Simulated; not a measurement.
**Ga3Sb: a line through a two-coordinate scan**

Aim: follow the energy of Ga₃Sb (I4/mmm, No. 139; 4 atoms in the cell) along one coordinate, c/a of the conventional cell, with the other held at volume per atom = 22.55 Å³.

Program: an electronic-structure code. Level of theory: DFT PBE+D3(BJ), scalar-relativistic, plane waves, PAW. These are calculated values, not measurements.

4 further runs of the same task are left out: 1 that didn't finish, 3 set aside as unsound or not needed. Runs told in other sessions of the task aren't counted.

### 1 Starting point

It takes space group I4/mmm (No. 139, tetragonal). Conventional cell: a = 4.494 Å, b = 4.494 Å, c = 8.271 Å, α = 90.00°, β = 90.00°, γ = 90.00°. Ga (site symmetry -4m2) has 8 Ga at 3.05 to 3.18 Å and 4 Sb at 3.05 Å in its first shell of neighbours. Around Ga (site symmetry 4/mmm) lie 8 Ga at 3.05 Å and 4 Sb at 3.18 Å. Around Sb (site symmetry 4/mmm) lie 12 Ga at 3.05 to 3.18 Å.

Coordinates:

```
CELL_PARAMETERS angstrom
-2.24697 2.24697 4.13530
2.24697 -2.24697 4.13530
2.24697 2.24697 -4.13530
ATOMIC_POSITIONS crystal
Ga 0.75000 0.25000 0.50000
Ga 0.25000 0.75000 0.50000
Ga 0.50000 0.50000 0.00000
Sb 0.00000 0.00000 0.00000
```

It goes back to an entry of the Materials Project, which need not be the stable form.

This cell was relaxed beforehand with the same method: volume 20.88 Å³/atom, gap on the mesh none (metal).

### 2 The scan

The energy is mapped over volume and the cell's shape.

- volume per atom: 5 values from 19.21 to 22.55 Å³
- c/a of the conventional cell: 5 values from 1.534 to 2.208

Nothing else is relaxed (symmetry fixes all fractional coordinates). Energies count from the relaxed crystal. Points are written as (first, second).

### 3 Grid point (22.55 Å³, 1.534)

The input, input.yaml:

```yaml
crystal:
  lattice:
    - [-2.4495243973, 2.4495243973, 3.7580603304]
    - [2.4495243973, -2.4495243973, 3.7580603304]
    - [2.4495243973, 2.4495243973, -3.7580603304]
  atoms:
    - { symbol: Ga, position: [0.75, 0.25, 0.5] }
    - { symbol: Ga, position: [0.25, 0.75, 0.5] }
    - { symbol: Ga, position: [0.5, 0.5, 0.0] }
    - { symbol: Sb, position: [0.0, 0.0, 0.0] }
basis:
  ecutwfc: 420
kpoints:
  mp_grid: { grid: [14, 14, 14] }
hamiltonian:
  xc: pbe
  pseudopotentials: { kind: paw, paw: { folder: soft_1 } }
  dispersion: d3bj
scf:
  occupations: { method: gaussian, width: 0.15 }
output:
  forces: true
  stress: true
  eigenvalues: true
```

Launch:

```bash
> dft run input.yaml --threads 2 --pin off --max-ram 4096MiB --backend cpu --events-out ev --progress --plain --runs-dir out
```

Output (excerpt; [...] marks lines left out):

```text
Warning: RAYON_NUM_THREADS=2 ignored (pool sized by the plan → 2); use --threads N
[...]
Pseudopotentials: kind: paw
Pseudopotential: Ga, paw, valence charge 13, recommended cutoff 420 eV (normal), <dir>
Pseudopotential: Sb, paw, valence charge 15, recommended cutoff 420 eV (normal), <dir>
Functional definition: PBE
[...]
Crystal: 4 atoms, lattice volume = 90.196 Å³
Basis set: ecut = 420 eV, 1769 PW (Γ), exchange–correlation on 72×72×72 points (8 copies of the dense FFT grid, shifted against one another)
Bands: 33, of which v1, the nominal top of the filled ones, is band 27 counted from 1 (26 counted from 0)
Symmetry: 16 space group operations
Space group: I4/mmm (ITA 139), of the structure as read, at distance tolerance 4.5e-5 Å
k-points: 244 of 2744
[...]
SCF iter   1: F=—  HF=-17834.807248 eV  |F-HF|=—  |Δ(HF+E_count)|=         —  Δρ=1.97e-2  dr2=5.32e-1  ethr=3.10e-3  ⟨swp⟩=6.0  Hψ=31772  notcnv=0
[...]
SCF iter   9: F=-17834.629041 eV  HF=-17834.629041 eV  |F-HF|=5.82e-11  |Δ(HF+E_count)|=   7.49e-8  Δρ=2.83e-6  dr2=8.21e-9  ethr=1.58e-10  ⟨swp⟩=4.9  Hψ=27729  notcnv=0
[...]
SCF converged after 9 iterations
Free energy (F): -17834.629041 eV
[...]
E sigma→0 (E₀):  -17834.617877 eV
Entropy (-TS):   -0.022328 eV (-5.582 meV/atom)
Fermi energy:    9.461168 eV
[...]
--- Forces (eV/Å), atoms counted from 1 ---
  atom   1  Ga    -0.00000000     0.00000000     0.00000000
  atom   2  Ga    -0.00000000     0.00000000     0.00000000
  atom   3  Ga     0.00000000     0.00000000     0.00000000
  atom   4  Sb     0.00000000     0.00000000    -0.00000000
[...]
--- Stress (GPa, compression-positive) ---
       -3.462740       0.000000       0.000000
        0.000000      -3.462740       0.000000
       -0.000000       0.000000      -3.348307
  P = ⅓ Tr σ = -3.4246 GPa (-34.246 kbar)
--- Band table (eV; the first three rows and the last of 244) ---
[...]
```

Wall time 47 s (2 threads of Arm Neoverse N1, shared host); peak memory 0.73 GiB.

That is 33.2 meV/atom from the zero.

### 4 Variant: xc r2scan, lower_state_search light, chi_scale 0.1, ecutwfc left out

Edit input.yaml of step 3 so:

```diff
@@ -10,4 +10,2 @@
     - { symbol: Sb, position: [0.0, 0.0, 0.0] }
-basis:
-  ecutwfc: 420
 kpoints:
@@ -15,3 +13,3 @@
 hamiltonian:
-  xc: pbe
+  xc: r2scan
   pseudopotentials: { kind: paw, paw: { folder: soft_1 } }
@@ -20,5 +18,7 @@
   occupations: { method: gaussian, width: 0.15 }
+  lower_state_search: light
+  initial_density: { chi_scale: 0.1 }
 output:
   forces: true
+  eigenvalues: true
   stress: true
-  eigenvalues: true
```

Launch:

```bash
> dft run input.yaml --threads 2 --pin off --max-ram 4096MiB --backend cpu --events-out ev --progress --plain --runs-dir out
```

Output (excerpt; [...] marks lines left out):

```text
Warning: the engine holds no damping parameters fitted to this dispersion correction and functional, so the run takes those fitted to r2scan beside the three-body term, which d3bj leaves out (hamiltonian.dispersion, under Limitations)
Warning: RAYON_NUM_THREADS=2 ignored (pool sized by the plan → 2); use --threads N
[...]
Pseudopotentials: kind: paw
Pseudopotential: Ga, paw, valence charge 13, recommended cutoff 500 eV (meta_gga), <dir>
Pseudopotential: Sb, paw, valence charge 15, recommended cutoff 500 eV (meta_gga), <dir>
Functional definition: r2SCAN
[...]
Crystal: 4 atoms, lattice volume = 90.196 Å³
Basis set: ecut = 500 eV, 2293 PW (Γ), exchange–correlation on 160×160×160 points (64 copies of the dense FFT grid, shifted against one another)
Bands: 33, of which v1, the nominal top of the filled ones, is band 27 counted from 1 (26 counted from 0)
Symmetry: 16 space group operations
Space group: I4/mmm (ITA 139), of the structure as read, at distance tolerance 4.5e-5 Å
k-points: 244 of 2744
[...]
SCF iter  10: F=-17869.657998 eV  HF=-17869.657998 eV  |F-HF|=2.40e-9  |Δ(HF+E_count)|=   7.05e-8  Δρ=3.30e-6  dr2=1.98e-8  dr2_τ=7.20e-11  ethr=1.85e-10  ⟨swp⟩=5.2  Hψ=29422  notcnv=0
the search or the solves at the SCF's close seem to have found levels that the self-consistency loop had missed (the run counts 3). By its estimate they hold under 1e-12 electrons; where the run keeps them, the occupations were computed again with them
[...]
SCF converged after 10 iterations
Free energy (F): -17869.657998 eV
[...]
E sigma→0 (E₀):  -17869.647671 eV
Entropy (-TS):   -0.020653 eV (-5.163 meV/atom)
Fermi energy:    9.379879 eV
[...]
--- Forces (eV/Å), atoms counted from 1 ---
  atom   1  Ga    -0.00000000    -0.00000000     0.00000000
  atom   2  Ga     0.00000000     0.00000000     0.00000000
  atom   3  Ga     0.00000000     0.00000000    -0.00000000
  atom   4  Sb     0.00000000     0.00000000     0.00000000
[...]
--- Stress (GPa, compression-positive) ---
       -3.934144      -0.000000      -0.000000
       -0.000000      -3.934144      -0.000000
        0.000000      -0.000000      -3.492565
  P = ⅓ Tr σ = -3.7870 GPa (-37.870 kbar)
--- Band table (eV; the first three rows and the last of 244) ---
[...]
```

Run time: 2 min. Hardware: 2 threads of Arm Neoverse N1, shared host; peak memory 1.1 GiB.

```csv
run,ending,energy change,pressure (GPa),gap (eV),force (eV/Å),cycles,time
step 3,converged,-,-3.4,0.00,0.00,9,47 s
variant,converged,not comparable,-3.8,0.00,0.00,10,2 min
```

After a change of functional the difference of the totals has no physical meaning; the pressure goes from -3.4 to -3.8 GPa. Cost: 10 SCF cycles against 9, 2 min against 47 s.

### 5 Point (22.55 Å³, 1.680)

Edit input.yaml of step 3 so:

```diff
@@ -2,5 +2,5 @@
   lattice:
-    - [-2.4495243973, 2.4495243973, 3.7580603304]
-    - [2.4495243973, -2.4495243973, 3.7580603304]
-    - [2.4495243973, 2.4495243973, -3.7580603304]
+    - [-2.3763668555, 2.3763668555, 3.9930092273]
+    - [2.3763668555, -2.3763668555, 3.9930092273]
+    - [2.3763668555, 2.3763668555, -3.9930092273]
   atoms:
```

Launch:

```bash
> dft run input.yaml --threads 2 --pin off --max-ram 4096MiB --backend cpu --events-out ev --progress --plain --runs-dir out
```

Output (excerpt; [...] marks lines left out):

```text
Warning: RAYON_NUM_THREADS=2 ignored (pool sized by the plan → 2); use --threads N
[...]
Pseudopotentials: kind: paw
Pseudopotential: Ga, paw, valence charge 13, recommended cutoff 420 eV (normal), <dir>
Pseudopotential: Sb, paw, valence charge 15, recommended cutoff 420 eV (normal), <dir>
Functional definition: PBE
[...]
Crystal: 4 atoms, lattice volume = 90.196 Å³
Basis set: ecut = 420 eV, 1773 PW (Γ), exchange–correlation on 72×72×72 points (8 copies of the dense FFT grid, shifted against one another)
Bands: 33, of which v1, the nominal top of the filled ones, is band 27 counted from 1 (26 counted from 0)
Symmetry: 16 space group operations
Space group: I4/mmm (ITA 139), of the structure as read, at distance tolerance 4.5e-5 Å
k-points: 244 of 2744
[...]
SCF iter   1: F=—  HF=-17834.833518 eV  |F-HF|=—  |Δ(HF+E_count)|=         —  Δρ=1.98e-2  dr2=5.43e-1  ethr=3.10e-3  ⟨swp⟩=6.0  Hψ=31789  notcnv=0  defer=2
[...]
SCF iter   9: F=-17834.654161 eV  HF=-17834.654161 eV  |F-HF|=2.00e-8  |Δ(HF+E_count)|=   6.70e-8  Δρ=3.93e-6  dr2=2.70e-8  ethr=1.85e-10  ⟨swp⟩=9.4  Hψ=36774  notcnv=0
[...]
SCF converged after 9 iterations
Free energy (F): -17834.654161 eV
[...]
E sigma→0 (E₀):  -17834.641529 eV
Entropy (-TS):   -0.025263 eV (-6.316 meV/atom)
Fermi energy:    9.446398 eV
[...]
--- Forces (eV/Å), atoms counted from 1 ---
  atom   1  Ga    -0.00000000     0.00000000     0.00000000
  atom   2  Ga     0.00000000     0.00000000     0.00000000
  atom   3  Ga     0.00000000     0.00000000    -0.00000000
  atom   4  Sb     0.00000000     0.00000000     0.00000000
[...]
--- Stress (GPa, compression-positive) ---
       -3.835511       0.000000       0.000000
        0.000000      -3.835511       0.000000
        0.000000       0.000000      -2.487281
  P = ⅓ Tr σ = -3.3861 GPa (-33.861 kbar)
--- Band table (eV; the first three rows and the last of 244) ---
[...]
```

Wall time 42 s (2 threads of Arm Neoverse N1, shared host); peak memory 0.73 GiB.

That is 26.9 meV/atom from the zero.

### 6 Grid point (22.55 Å³, 1.840)

Edit input.yaml of step 5 so:

```diff
@@ -2,5 +2,5 @@
   lattice:
-    - [-2.3763668555, 2.3763668555, 3.9930092273]
-    - [2.3763668555, -2.3763668555, 3.9930092273]
-    - [2.3763668555, 2.3763668555, -3.9930092273]
+    - [-2.3053612539, 2.3053612539, 4.24276822]
+    - [2.3053612539, -2.3053612539, 4.24276822]
+    - [2.3053612539, 2.3053612539, -4.24276822]
   atoms:
```

Launch:

```bash
> dft run input.yaml --threads 2 --pin off --max-ram 4096MiB --backend cpu --events-out ev --progress --plain --runs-dir out
```

Output (excerpt; [...] marks lines left out):

```text
Warning: RAYON_NUM_THREADS=2 ignored (pool sized by the plan → 2); use --threads N
[...]
Pseudopotentials: kind: paw
Pseudopotential: Ga, paw, valence charge 13, recommended cutoff 420 eV (normal), <dir>
Pseudopotential: Sb, paw, valence charge 15, recommended cutoff 420 eV (normal), <dir>
Functional definition: PBE
[...]
Crystal: 4 atoms, lattice volume = 90.196 Å³
Basis set: ecut = 420 eV, 1735 PW (Γ), exchange–correlation on 72×72×72 points (8 copies of the dense FFT grid, shifted against one another)
Bands: 33, of which v1, the nominal top of the filled ones, is band 27 counted from 1 (26 counted from 0)
Symmetry: 16 space group operations
Space group: I4/mmm (ITA 139), of the structure as read, at distance tolerance 4.5e-5 Å
k-points: 244 of 2744
[...]
SCF iter   1: F=—  HF=-17834.863434 eV  |F-HF|=—  |Δ(HF+E_count)|=         —  Δρ=1.96e-2  dr2=5.38e-1  ethr=3.10e-3  ⟨swp⟩=6.0  Hψ=31869  notcnv=0  defer=3
[...]
SCF iter   9: F=-17834.686306 eV  HF=-17834.686307 eV  |F-HF|=9.06e-8  |Δ(HF+E_count)|=   2.28e-9  Δρ=6.23e-6  dr2=3.81e-8  ethr=1.85e-10  ⟨swp⟩=9.6  Hψ=36495  notcnv=0
[...]
SCF converged after 9 iterations
Free energy (F): -17834.686306 eV
[...]
E sigma→0 (E₀):  -17834.678869 eV
Entropy (-TS):   -0.014875 eV (-3.719 meV/atom)
Fermi energy:    9.454375 eV
[...]
--- Forces (eV/Å), atoms counted from 1 ---
  atom   1  Ga     0.00000000     0.00000000     0.00000000
  atom   2  Ga     0.00000000     0.00000000     0.00000000
  atom   3  Ga     0.00000000     0.00000000    -0.00000000
  atom   4  Sb     0.00000000     0.00000000     0.00000000
[...]
--- Stress (GPa, compression-positive) ---
       -3.351697       0.000000       0.000000
        0.000000      -3.351697       0.000000
        0.000000       0.000000      -3.302755
  P = ⅓ Tr σ = -3.3354 GPa (-33.354 kbar)
--- Band table (eV; the first three rows and the last of 244) ---
[...]
```

Run time: 43 s. Hardware: 2 threads of Arm Neoverse N1, shared host; peak memory 0.73 GiB.

Energy on the map's scale: 18.9 meV/atom.

### 7 The run at (22.55 Å³, 2.016)

Edit input.yaml of step 6 so:

```diff
@@ -2,5 +2,5 @@
   lattice:
-    - [-2.3053612539, 2.3053612539, 4.24276822]
-    - [2.3053612539, -2.3053612539, 4.24276822]
-    - [2.3053612539, 2.3053612539, -4.24276822]
+    - [-2.2364908734, 2.2364908734, 4.5080946536]
+    - [2.2364908734, -2.2364908734, 4.5080946536]
+    - [2.2364908734, 2.2364908734, -4.5080946536]
   atoms:
```

Launch:

```bash
> dft run input.yaml --threads 2 --pin off --max-ram 4096MiB --backend cpu --events-out ev --progress --plain --runs-dir out
```

Output (excerpt; [...] marks lines left out):

```text
Warning: RAYON_NUM_THREADS=2 ignored (pool sized by the plan → 2); use --threads N
[...]
Pseudopotentials: kind: paw
Pseudopotential: Ga, paw, valence charge 13, recommended cutoff 420 eV (normal), <dir>
Pseudopotential: Sb, paw, valence charge 15, recommended cutoff 420 eV (normal), <dir>
Functional definition: PBE
[...]
Crystal: 4 atoms, lattice volume = 90.196 Å³
Basis set: ecut = 420 eV, 1775 PW (Γ), exchange–correlation on 80×80×80 points (8 copies of the dense FFT grid, shifted against one another)
Bands: 33, of which v1, the nominal top of the filled ones, is band 27 counted from 1 (26 counted from 0)
Symmetry: 16 space group operations
Space group: I4/mmm (ITA 139), of the structure as read, at distance tolerance 4.5e-5 Å
k-points: 244 of 2744
[...]
SCF iter   1: F=—  HF=-17834.848611 eV  |F-HF|=—  |Δ(HF+E_count)|=         —  Δρ=1.95e-2  dr2=5.46e-1  ethr=3.10e-3  ⟨swp⟩=6.2  Hψ=32069  notcnv=0  defer=2
[...]
SCF iter   9: F=-17834.672866 eV  HF=-17834.672866 eV  |F-HF|=1.00e-8  |Δ(HF+E_count)|=   1.64e-8  Δρ=2.85e-6  dr2=1.44e-8  ethr=1.85e-10  ⟨swp⟩=8.8  Hψ=33257  notcnv=0
[...]
SCF converged after 9 iterations
Free energy (F): -17834.672866 eV
[...]
E sigma→0 (E₀):  -17834.662355 eV
Entropy (-TS):   -0.021022 eV (-5.255 meV/atom)
Fermi energy:    9.377807 eV
[...]
--- Forces (eV/Å), atoms counted from 1 ---
  atom   1  Ga    -0.00000000     0.00000000     0.00000000
  atom   2  Ga     0.00000000     0.00000000     0.00000000
  atom   3  Ga     0.00000000    -0.00000000     0.00000000
  atom   4  Sb    -0.00000000     0.00000000     0.00000000
[...]
--- Stress (GPa, compression-positive) ---
       -3.122542       0.000000      -0.000000
        0.000000      -3.122542      -0.000000
        0.000000      -0.000000      -3.533657
  P = ⅓ Tr σ = -3.2596 GPa (-32.596 kbar)
--- Band table (eV; the first three rows and the last of 244) ---
[...]
```

Run time: 44 s. Hardware: 2 threads of Arm Neoverse N1, shared host; peak memory 0.74 GiB.

On the map this point reads 22.2 meV/atom.

### 8 Grid point (22.55 Å³, 2.208)

Edit input.yaml of step 7 so:

```diff
@@ -2,5 +2,5 @@
   lattice:
-    - [-2.2364908734, 2.2364908734, 4.5080946536]
-    - [2.2364908734, -2.2364908734, 4.5080946536]
-    - [2.2364908734, 2.2364908734, -4.5080946536]
+    - [-2.1696802862, 2.1696802862, 4.7900031678]
+    - [2.1696802862, -2.1696802862, 4.7900031678]
+    - [2.1696802862, 2.1696802862, -4.7900031678]
   atoms:
```

Launch:

```bash
> dft run input.yaml --threads 2 --pin off --max-ram 4096MiB --backend cpu --events-out ev --progress --plain --runs-dir out
```

Output (excerpt; [...] marks lines left out):

```text
Warning: RAYON_NUM_THREADS=2 ignored (pool sized by the plan → 2); use --threads N
[...]
Pseudopotentials: kind: paw
Pseudopotential: Ga, paw, valence charge 13, recommended cutoff 420 eV (normal), <dir>
Pseudopotential: Sb, paw, valence charge 15, recommended cutoff 420 eV (normal), <dir>
Functional definition: PBE
[...]
Crystal: 4 atoms, lattice volume = 90.196 Å³
Basis set: ecut = 420 eV, 1753 PW (Γ), exchange–correlation on 80×80×80 points (8 copies of the dense FFT grid, shifted against one another)
Bands: 33, of which v1, the nominal top of the filled ones, is band 27 counted from 1 (26 counted from 0)
Symmetry: 16 space group operations
Space group: I4/mmm (ITA 139), of the structure as read, at distance tolerance 4.5e-5 Å
k-points: 244 of 2744
[...]
SCF iter   1: F=—  HF=-17834.847441 eV  |F-HF|=—  |Δ(HF+E_count)|=         —  Δρ=2.00e-2  dr2=6.07e-1  ethr=3.10e-3  ⟨swp⟩=6.3  Hψ=32147  notcnv=0  defer=4
[...]
SCF iter   9: F=-17834.658720 eV  HF=-17834.658720 eV  |F-HF|=3.80e-8  |Δ(HF+E_count)|=   1.93e-7  Δρ=5.40e-6  dr2=5.37e-8  ethr=1.85e-10  ⟨swp⟩=10.1  Hψ=38777  notcnv=0
[...]
SCF converged after 9 iterations
Free energy (F): -17834.658720 eV
[...]
E sigma→0 (E₀):  -17834.647805 eV
Entropy (-TS):   -0.021830 eV (-5.458 meV/atom)
Fermi energy:    9.378138 eV
[...]
--- Forces (eV/Å), atoms counted from 1 ---
  atom   1  Ga    -0.00000000     0.00000000     0.00000000
  atom   2  Ga     0.00000000     0.00000000     0.00000000
  atom   3  Ga     0.00000000     0.00000000     0.00000000
  atom   4  Sb    -0.00000000     0.00000000     0.00000000
[...]
--- Stress (GPa, compression-positive) ---
       -3.321575       0.000000       0.000000
        0.000000      -3.321575       0.000000
       -0.000000       0.000000      -3.857412
  P = ⅓ Tr σ = -3.5002 GPa (-35.002 kbar)
--- Band table (eV; the first three rows and the last of 244) ---
[...]
```

Wall time 48 s (2 threads of Arm Neoverse N1, shared host); peak memory 0.74 GiB.

Energy on the map's scale: 25.8 meV/atom.

### 9 The line in numbers

| c/a of the conventional cell | step | energy (meV/atom) | slope (meV/atom per unit) | pressure (GPa) |
| --- | --- | --- | --- | --- |
| 1.534 | 3 | 33.2 | −7 | −3.42 |
| 1.680 | 5 | 26.9 | −75 | −3.39 |
| 1.840 | 6 | 18.9 | −2 | −3.33 |
| 2.016 | 7 | 22.2 | 19 | −3.26 |
| 2.208 | 8 | 25.8 | 23 | −3.50 |

Energies count from the relaxed crystal. Slopes come from the forces (and the stress, where the cell changes), not from differences of energies.

```csv
run,outcome
"step 4, run with xc r2scan, lower_state_search light, chi_scale 0.1, ecutwfc left out (against step 3)",converged; the pressure goes from -3.4 to -3.8 GPa
```

**Reading.** Of the points computed the energy is lowest at 1.840, 18.9 meV/atom from the zero. The highest point computed, at 1.534, lies 14.3 meV/atom above the lowest. This is one cut through a surface in two coordinates; the map's lowest point lies off it. Spin-orbit coupling is left out for Sb.
